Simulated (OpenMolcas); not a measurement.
**Cu²⁺ among point charges: CASSCF levels and susceptibility**

Aim: the splitting of the states of Cu²⁺ in the field of 6 point charges, its lowest levels with spin-orbit coupling and its magnetic susceptibility.

Method: state-averaged CASSCF, spin-orbit coupling by RASSI with atomic mean-field integrals. Code: OpenMolcas 26.06.

## Step 1: The atom as given

```
Species                           : Cu²⁺ (copper, Z = 29, 27 electrons)
Basis                             : ANO-RCC-VTZP [6s5p3d2f1g], 59 functions
Scalar Hamiltonian                : DKH2, point nucleus
Inactive shells                   : 1s 2s 2p 3s 3p
Active space                      : 9 electrons in 5 orbitals (3d)
Some configurations of this space : 3d⁹
Orbitals                          : optimised for each spin and parity, averaged over all roots
```

Outer shells as boxes (Hund's rule):

3d9
```
3d [↑↓][↑↓][↑↓][↑↓][↑ ]
```

The ion sits among 6 point charges of -2.2 e arranged as a trigonal antiprism (D3d), 1.75 Å from the ion, with a polar angle of 50.9° against the regular 54.74°. The active orbitals were held to one l.

The work runs as a chain of OpenMolcas steps in one folder; each step below is one input file. The outputs are cut to the sections that carry results. Labels, J, g values, rates, χT and fits are worked out afterwards by a script from the matrices that RASSI stores. The input lists half of the charges; inversion (Group=XYZ) makes the rest.

## Step 2: Basis and integrals

Input file a.inp:

```
&GATEWAY
Coord
1

Cu 0.0 0.0 0.0
Basis=ANO-RCC-VTZP
Group=XYZ
NoMove
AngMom=0.0 0.0 0.0
AMFI
XField
3 Angstrom 0
0.000000 1.358161 1.103585 -2.200000
1.176202 -0.679080 1.103585 -2.200000
1.176202 0.679080 -1.103585 -2.200000
&SEWARD
```

The run is started by

```sh
$ OMP_NUM_THREADS=1 MOLCAS_MEM=1689 MOLCAS_PROJECT=a pymolcas a.inp > a.log
```

Standard output:

```text
Basis set label: CU.ANO-RCC...6S5P3D2F1G.

      Electronic valence basis set:
      ------------------
      Associated Effective Charge  29.000000 au
      Associated Actual Charge     29.000000 au
      Nuclear Model: Point charge

      Shell  nPrim  nBasis  Cartesian Spherical Contaminant
         s      21       6        X
         p      15       5        X
         d      10       3                 X
         f       6       2                 X
         g       4       1                 X
                  Relativistic Douglas-Kroll-Hess integrals:
                    - DKH order of Hamiltonian: 2
                    - DKH order of Properties : 0
                  Atomic mean-field integrals
```

## Step 3: Reference wave functions, doublets of even parity, 5 roots

Input file a.inp:

```
&RASSCF
FileOrb=start.orb
Symmetry=1
Spin=2
nActEl=9 0 0
Inactive=3 6
Ras2=5 0
CIRoot=5 5 1
SDav=5
CIMx=300
Iter=120 100
PrWF=0.3
OrbListing=Nothing
MaxOrb=0
SupSym
1
15 4 5 6 7 8 12 13 14 15 16 17 18 19 20 21
0
>>> COPY $Project.JobIph JOB001
```

The run is started by

```sh
$ OMP_NUM_THREADS=1 MOLCAS_MEM=1689 MOLCAS_PROJECT=a pymolcas a.inp > a.log
```

start.orb holds the contracted functions of the basis, ordered by shell, or the orbitals of the step before.

Standard output, cut to the lines that bear on the results:

```text
[...]
      Number of active orbitals                  5
[...]
      Spin quantum number                      0.5
[...]
      Active orbitals                            5   0
[...]
      Number of CSFs                             5
      Number of root(s) required                 5
[...]
      Convergence after 49 iterations
[...]
      Natural orbitals and occupation numbers for root  1
      sym 1:   2.000000   2.000000   2.000000   1.000000   2.000000
      Natural orbitals and occupation numbers for root  2
      sym 1:   2.000000   1.000000   2.000000   2.000000   2.000000
      Natural orbitals and occupation numbers for root  3
      sym 1:   2.000000   2.000000   1.000000   2.000000   2.000000
::    RASSCF root number  1 Total energy:  -1660.26141533
::    RASSCF root number  2 Total energy:  -1660.26141529
::    RASSCF root number  3 Total energy:  -1660.24429149
::    RASSCF root number  4 Total energy:  -1660.22414376
::    RASSCF root number  5 Total energy:  -1660.22414374
```

## Step 4: RASSI: spin-orbit coupling between the states

Input file a.inp:

```
&RASSI
NrOfJobIphs=1 5
1 2 3 4 5
IphNames
JOB001
EJob
SpinOrbit
DIPRint=1.0
SOCoupling=1000.0
Subsets=2
Property=9
'ANGMOM' 1 'ANGMOM' 2 'ANGMOM' 3 'MLTPL  1' 1 'MLTPL  1' 2 'MLTPL  1' 3
'AMFI' 1 'AMFI' 2 'AMFI' 3
SOProperty=3
'ANGMOM' 1 'ANGMOM' 2 'ANGMOM' 3
```

Standard output, cut to the lines that bear on the results:

```text
SPIN-FREE ENERGIES:
  (Shifted by EMIN (a.u.) =      -1660.2614153277)
 SF State       Relative EMIN(au)   Rel lowest level(eV)    D:o, cm**(-1)      L_eff
     1             0.0000000000        0.0000000000              0.0000         2.0
     2             0.0000000379        0.0000010308              0.0083         2.0
     3             0.0171238339        0.4659632594           3758.2471         2.0
     4             0.0372715701        1.0142110902           8180.1641         2.0
     5             0.0372715839        1.0142114644           8180.1671         2.0
     Dipole printing threshold changed to   1.00000000E+00
Eigenvalues of complex Hamiltonian:
   -----------------------------------
  (Shifted by EMIN (a.u.) =      -1660.2614153277)
 SO State       Relative EMIN(au)   Rel lowest level(eV)    D:o, cm**(-1)     J-value
     1            -0.0016310552        0.0000000000              0.0000         1.9
     2            -0.0016310552        0.0000000000              0.0000         1.9
     3             0.0000594161        0.0460000668            371.0156         2.0
     4             0.0000594161        0.0460000668            371.0156         2.0
     5             0.0179931556        0.5340019799           4307.0164         1.9
     6             0.0179931556        0.5340019799           4307.0164         1.9
     7             0.0345700110        0.9850811959           7945.2157         1.3
     8             0.0345700110        0.9850811959           7945.2157         1.3
     9             0.0406754983        1.1512199693           9285.2152         1.1
    10             0.0406754983        1.1512199693           9285.2152         1.1
Weights of the five most important spin-orbit-free states for each spin-orbit state.
[...]
```

These steps: 3.8 s of run time, 1 thread, shared host.

States without spin-orbit coupling:

```csv
state,degeneracy,E (cm-1),free-ion L (%)
2E,2,0,D (100)
2A1,1,3758,D (100)
2E,2,8180,D (100)
```

With spin-orbit coupling:

| E (cm-1) | Degeneracy | Label | 2S+1 | g |
| --- | --- | --- | --- | --- |
| 0.0 | 2 | E3/2 | 2 | 0.00 0.00 3.44 |
| 371.0 | 2 | E1/2 | 2 | 0.73 1.18 1.18 |
| 4307 | 2 | E1/2 | 2 | 1.01 1.01 1.64 |
| 7945 | 2 | E1/2 | 2 | 0.19 0.19 4.92 |
| 9285 | 2 | E3/2 | 2 | 0.00 0.00 1.48 |

Principal g values are given for doublets only; a zero marks a field direction without first-order Zeeman splitting.

Powder χT (cm³ K/mol): 0.37 at 2 K, 0.38 at 5 K, 0.39 at 10 K, 0.41 at 20 K, 0.46 at 50 K, 0.55 at 100 K, 0.62 at 150 K, 0.67 at 200 K, 0.70 at 250 K, 0.73 at 300 K.

Orbitals of the lowest block (energies include the constant potential of the surroundings):

```csv
shell,space,energy (hartree),mean occupation,⟨r²⟩ (bohr²)
1s,inactive,-329.4843,2.000,0.00362
2s,inactive,-38.6892,2.000,0.0646
2p,inactive,-32.8353,6.000,0.0521
3s,inactive,-2.1669,2.000,0.581
3p,inactive,-0.3649,6.000,0.655
3d,RAS2,,9.000,1.11
```

## Step 5: Results

| quantity | value |
| --- | --- |
| method | CASSCF |
| spin-free ground state | 2E, 2-fold in its orbital part |
| first state of the same spin within the active space | 2A1 at 3760 cm⁻¹ |
| lowest level | 2-fold E3/2, g = 0.00, 0.00, 3.44 |
| next level | 371.0 cm⁻¹ |
| χT at 300 K | 0.73 cm³ K/mol |
| effective moment at 300 K | 2.41 μB |

The spin-free ground state (2E) comes to 100 % from free-ion D terms and keeps the highest spin of the shell. χT at 300 K is 0.73, against 0.38 cm³ K/mol for the spin alone, so orbital moment adds to it. This is an electrostatic model: the charges have no orbitals.

Run time: the OpenMolcas run behind this took 3.8 s on one thread (processor not recorded).
